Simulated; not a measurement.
## GdO under changes of volume

One of the cells (19.683 Å³/atom); the others are scaled copies at fixed shape and fractional positions:

```
Gd O
1.0
     0.00000    2.70000    2.70000
     2.70000    0.00000    2.70000
     2.70000    2.70000    0.00000
Gd O
1 1
Direct
  0.00000 0.00000 0.00000
  0.75000 0.75000 0.75000
```

| Quantity | Value |
| --- | --- |
| Program | unnamed code |
| Functional | PBEsol |
| Potentials or basis | built-in PAW |
| Cutoff | 420 eV (not typed: the program's choice for these potentials) |
| k mesh | 9 × 9 × 9 |
| Occupations | fermi-dirac, width 0.05 eV |
| Spin | collinear spin, ferromagnetic start |
| Starting moments | [7.0, 0.0] μB |

```tsv
volume (Å³/atom)	energy over the lowest point (meV/atom)	pressure (GPa)	moment (μB per cell)
18.502	0.57	1.4	7.50
18.896	0.00	-0.8	7.50
19.289	4.49	-2.8	7.51
19.683	?	?	?
20.077	26.87	-6.1	7.50
20.470	43.92	-7.5	7.50
20.864	64.21	-8.8	7.49
```

Problem. What does the run at 19.683 Å³/atom give?

Solution. Energy over the lowest point 13.62 meV/atom; pressure -4.5 GPa; moment 7.51 μB per cell.

Worked out: A Birch-Murnaghan fit of order 3 (a polynomial in V^(-2/3)) to the other rows has its minimum at 18.74 Å³/atom with B0 = V·E''(V) = 103 GPa and B' = 4.1. It gives 13.63 meV/atom at 19.683 Å³/atom, against the run's 13.62, and -dE/dV = -4.6 GPa, against -4.5. A parabola through the other rows of the moment, of slope -0.00363 μB per Å³/atom there, gives 7.51 μB, against the run's 7.51.

Energies are extrapolated to zero smearing.

Caveats: a cell with one magnetic atom can't hold antiferromagnetic order, which such compounds often take; without U or exact exchange the f levels are misplaced, which can close gaps and shift moments and volumes; the PAW data sets come from PBE, with cores solved anew for the run's functional, which leaves a small shift of forces and pressure.

Time and hardware: 7 timed runs behind this (PBEsol single point; inputs of 2 atoms) took 7.5 to 12 s of wall time each (median 10 s), on one thread of Intel Xeon at 2.3 GHz. Launch command: `dft run input.yaml --threads 1 --pin off --max-ram 3584MiB --backend cpu --events-out ev --progress --plain --runs-dir out`. The hosts were shared, so the times are rough. The program was a development build.
